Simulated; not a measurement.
# CdPbS2 (R-3m): settings compared, part 2 of 2

## 3. Band structure, PBE0

input

```
crystal:
  lattice:
    - [2.039287189, 1.1773830075, 6.6225889442]
    - [-2.039287189, 1.1773830075, 6.6225889442]
    - [0.0, -2.3547660151, 6.6225889442]
  atoms:
    - { symbol: Pb, position: [0.5, 0.5, 0.5] }
    - { symbol: Cd, position: [0.0, 0.0, 0.0] }
    - { symbol: S, position: [0.258722, 0.258722, 0.258722] }
    - { symbol: S, position: [0.741278, 0.741278, 0.741278] }
hamiltonian:
  xc: pbe0
  pseudopotentials: { kind: paw }
kpoints:
  mp_grid: { grid: [6, 6, 6] }
  band_path:
    path:
      - [[0.0, 0.0, 0.0], [0.5, 0.0, 0.0], [0.5, 0.1877378375, -0.1877378375]]
      - [[0.8122621625, 0.5, 0.1877378375], [0.5, 0.5, 0.5], [0.0, 0.0, 0.0], [0.3438689188, 0.0, -0.3438689188]]
      - [[0.6561310812, 0.3438689188, 0.0], [0.5, 0.5, 0.0], [0.6561310812, 0.6561310812, 0.1877378375], [0.5, 0.5, 0.5]]
      - [[0.5, 0.0, 0.0], [0.8122621625, 0.3438689188, 0.3438689188]]
    npoints: 4
scf:
  occupations: { method: fermi_dirac, width: 0.05 }
  n_extra_bands: 10
output:
  forces: true
  stress: true
  eigenvalues: true
  fatbands: false
```

Potentials or basis: built-in PAW.

What it wrote:

```text
Warning: output.stress: scf.convergence.dr2_threshold = 1e-7 eV (the SCF's general default) is looser than the 4e-10 eV advised for a printed stress (1e-10 eV for each atom of the cell: 4). What an SCF threshold leaves in a stress goes as its square root, and in the free energy as the threshold itself, and one threshold admits the most on a small cell: of the crystals measured, under no hybrid functional and no lock of the moments, on runs that ended without the residual-converged pass, on stresses that held no estimate of that error, the worst erred by over 100 MPa in a component at 1e-7 eV an atom and by under 5 at 1e-10. Set scf.convergence.dr2_threshold to 4e-10 eV or tighter. The threshold is an SCF's pass mark: one that does not reach it within its budget of iterations ends unconverged, or closes short of it on a stop that the run arms, and scf.convergence.dr2_threshold's page says what that costs each kind of run
Warning: output.stress: scf.exx.energy_threshold = 1e-6 eV is looser than the 4e-8 eV advised for a stress under a hybrid functional (1e-8 eV for each atom of the cell: 4). Every SCF of the exchange loop can meet its threshold on dr2 while the loop round them stops early: no threshold on dr2 bounds what that leaves in the stress. Set scf.exx.energy_threshold to 4e-8 eV or tighter. The threshold is the loop's pass mark: a loop that does not reach it within its budget of cycles ends unconverged, and scf.exx.energy_threshold's page has the law
basis.fft_grid_basis auto: the FFT boxes are laid along the combinations [[1, 0, -1], [0, 1, -1], [0, 0, 1]] of the cell's own vectors, 4.079, 4.079 and 7.029 Å long. The dense box has 30×30×48 points. Along the cell's own vectors, as sized, it would have 48×48×48, 2.56 times as many. Of the 12 symmetry operations that the crystal satisfies within crystal.symmetry.tolerance (time reversal apart; of a slab, those that keep its plane) the dense box along the cell's own vectors carries 12, and the one as laid loses 8 of those. basis.fft_grid_basis: typed keeps the cell's own vectors: state it where this run's energies or levels are differenced outside the engine with another run's, or held beside a run that keeps those vectors.
scf.n_extra_bands = 10 over 23 filled bands (N_el = 46.0): the run solves 33 bands
GPUs: using 1 of 1 available (devices: 1).
Engine: dft, x86_64-unknown-linux-gnu
Pseudopotentials: kind: paw
Pseudopotential: Pb, paw, valence charge 14, recommended cutoff 420 eV (normal), Pb.paw
Pseudopotential: Cd, paw, valence charge 20, recommended cutoff 420 eV (normal), Cd.paw
Pseudopotential: S, paw, valence charge 6, recommended cutoff 420 eV (normal), S.paw
Functional definition: PBE0
  parameter a = 0.25
  parameter kappa = 0.804
  parameter beta = 0.06672455060314922
  exchange = (1 - a)*pbe_x(kappa = kappa, mu = beta*pi^2/3) + a*exact_x
  correlation = pbe_c(beta = beta)
device memory: the entry about to start is reckoned to put 1.2 GiB on a device that reports 64.2 GiB free (of which the cap on the GPU budget leaves the run 18.0 GiB)
GPU FFT provider: cuFFT
GPU libraries: cuBLAS 13.8.2, cuFFT 12.4.0, cuSOLVER 12.3.4
Crystal: 4 atoms, lattice volume = 95.406 Å³
[... 74 lines left out ...]
--- Per-component energies (eV) ---
  E_band       = -633.579542
  E_kinetic    = 1003.337135
  E_local      = -5139.603560  (includes V_loc(G=0)·N_el)
  E_nonlocal   = 442.164184
  E_hartree    = 2295.326723
  E_xc         = -454.995443
  E_vxc        = -407.539927  (∫ρ·V_xc dr)
  E_exx        = -160.988393  (= α·E_x^exact, valence–valence)
  E_paw        = -15670.439364  (= ΣΔE_a)
  E_vpaw       = -800.616430  (= ΣTr[D̂ρ^β])
  E_aug_tail   = 0.000065  (compensation charges beyond the density's cutoff)
  E_ewald      = -4286.600978
  E_core_change = -0.417540  (= ΣΔE_core)
  E_smearing   = -0.000000  (= −TS)
  E_closure    = -0.000000  (closes the sum)
  Σ components = -21972.217171   (vs F -21972.217171, Δ=0.00e0)
--- Forces (eV/Å), atoms counted from 1 ---
  atom   1  Pb     0.00000000     0.00000000    -0.00000000
  atom   2  Cd     0.00000000    -0.00000000    -0.00000000
  atom   3  S      0.00000000     0.00000000    -0.00812671
  atom   4  S      0.00000000    -0.00000000     0.00812671
  max |Σ_I F_I| component: 0.00e0 eV/Å
--- Stress (GPa, compression-positive) ---
       -1.752000       0.000000       0.000000
        0.000000      -1.752000      -0.000000
        0.000000      -0.000000      -1.442409
  P = ⅓ Tr σ = -1.6488 GPa (-16.488 kbar)
--- Band table (eV; the first three rows and the last of 32) ---
  k-point 0: bands = ["-99.4123", "-59.1577", "-59.1390", "-59.1390", "-10.4728", "-10.4728", "-10.4434", "-10.4205", "-10.4205", "-6.6917", "-5.4151", "-1.7483", "-1.7034", "-1.7034", "-1.4499", "-1.4499", "-0.4266", "5.3857", "6.0746", "6.1908", "6.1908", "6.7345", "6.7345", "11.0302", "12.6616", "12.6616", "12.9948", "17.1291", "17.2262", "17.2644", "17.2644", "17.7347", "17.7347"]
  k-point 1: bands = ["-99.4123", "-59.1577", "-59.1390", "-59.1389", "-10.4875", "-10.4584", "-10.4364", "-10.4306", "-10.4215", "-6.4676", "-5.3699", "-1.7114", "-1.6800", "-1.5834", "-1.4601", "-1.4426", "-0.3175", "4.0691", "5.1809", "6.0255", "6.1819", "6.3964", "7.3814", "11.1080", "12.1641", "13.1142", "14.3541", "15.6644", "15.8921", "16.6306", "17.0845", "18.5882", "18.9155"]
  k-point 2: bands = ["-99.4123", "-59.1576", "-59.1391", "-59.1389", "-10.5264", "-10.4530", "-10.4416", "-10.4111", "-10.4101", "-5.9238", "-5.2874", "-1.6595", "-1.6272", "-1.5074", "-1.3973", "-1.3801", "-0.1994", "3.1764", "3.5968", "5.6413", "5.8340", "5.9157", "7.0630", "10.9396", "12.3619", "13.5838", "14.1134", "15.0476", "16.5611", "16.7569", "16.9013", "18.5956", "20.1834"]
  k-point 31: bands = ["-99.4123", "-59.1577", "-59.1390", "-59.1390", "-10.4728", "-10.4728", "-10.4426", "-10.4204", "-10.4204", "-6.1942", "-6.1163", "-1.7045", "-1.7045", "-1.5775", "-1.4510", "-1.4510", "0.0108", "3.7407", "6.3869", "6.3869", "6.4784", "6.4784", "8.0444", "10.3651", "13.3522", "13.3522", "13.6126", "15.0607", "15.6440", "15.6440", "17.3620", "17.9826", "18.6914"]
```

bands.tsv:

```text
# k_distance	band_0	band_1	band_2	band_3	band_4	band_5	band_6	band_7	band_8	band_9	band_10	band_11	band_12	band_13	band_14	band_15	band_16	band_17	band_18	band_19	band_20	band_21	band_22	band_23	band_24	band_25	band_26	band_27	band_28	band_29	band_30	band_31	band_32
# fermi_ev = 9.127193
[... 60 lines left out ...]
5.700754	-108.539484	-68.284758	-68.266374	-68.266132	-19.674640	-19.587177	-19.568458	-19.526279	-19.525080	-14.654444	-14.437397	-10.784154	-10.767630	-10.585066	-10.488453	-10.371549	-9.641954	-6.355940	-5.139657	-4.184558	-3.604174	-3.125912	-2.722591	1.956922	2.613242	3.878768	4.987025	5.947046	7.837575	8.379619	8.610557	10.209168	11.871793
5.781056	-108.539488	-68.284772	-68.266371	-68.266137	-19.674423	-19.587106	-19.568476	-19.526428	-19.525316	-14.633203	-14.463959	-10.793028	-10.782273	-10.583905	-10.489025	-10.366236	-9.633606	-6.362828	-4.999077	-4.299969	-3.880745	-2.910982	-2.512902	2.025649	2.617569	3.613754	4.820362	5.548045	8.177458	8.483766	8.978864	10.340654	11.747583
```

It took 2.6 min on 1 × NVIDIA H100 80GB HBM3 with 2 threads of AMD EPYC 7R13 (Zen 3), shared host; peak memory 5 GiB.

What came out:

| Property | Result |
| --- | --- |
| Free energy | -21972.2172 eV |
| Pressure | -1.6 GPa |
| Largest force | 0.008 eV/Å |
| Band gap on the k mesh | 2.22 eV, indirect (least direct gap 2.32 eV) |
| Band gap along the path | 2.22 eV, indirect (least direct gap 2.32 eV) |

Forces in eV/Å, atoms in the order of the input:
```
Pb   0.000  0.000  0.000
Cd   0.000  0.000  0.000
S    0.000  0.000 -0.008
S    0.000  0.000  0.008
```

Stress tensor (GPa, compression positive):
```
-1.75  0.00  0.00
 0.00 -1.75  0.00
 0.00  0.00 -1.44
```

Levels at the corners of the path, in eV from the valence-band top:
| point | band 21 | band 22 | band 23 | band 24 | band 25 | band 26 |
| --- | --- | --- | --- | --- | --- | --- |
| Γ | -1.85 | -1.31 | -1.31 | 2.99 | 4.62 | 4.62 |
| L | -2.61 | -2.31 | -1.43 | 2.22 | 4.68 | 5.61 |
| B1 | -2.69 | -2.48 | -1.11 | 2.64 | 4.45 | 5.76 |
| B | -2.69 | -2.48 | -1.11 | 2.64 | 4.45 | 5.76 |
| Z | -1.57 | -1.57 | 0.00 | 2.32 | 5.31 | 5.31 |
| Γ | -1.85 | -1.31 | -1.31 | 2.99 | 4.62 | 4.62 |
| X | -3.10 | -2.32 | -1.02 | 2.95 | 4.14 | 5.76 |
| Q | -3.10 | -2.32 | -1.02 | 2.95 | 4.14 | 5.76 |
| F | -3.29 | -1.29 | -1.26 | 2.61 | 4.47 | 4.66 |
| P1 | -2.80 | -1.83 | -1.43 | 3.11 | 3.70 | 4.70 |
| Z | -1.57 | -1.57 | 0.00 | 2.32 | 5.31 | 5.31 |
| L | -2.61 | -2.31 | -1.43 | 2.22 | 4.68 | 5.61 |
| P | -2.80 | -1.83 | -1.43 | 3.11 | 3.70 | 4.70 |

Caveat: spin-orbit coupling is left out, which as a rule narrows the gap of such compounds by several tenths of an eV; the PAW data sets come from PBE, with cores solved anew for the run's functional, which leaves a small shift of forces and pressure; the thresholds are loose for stress.
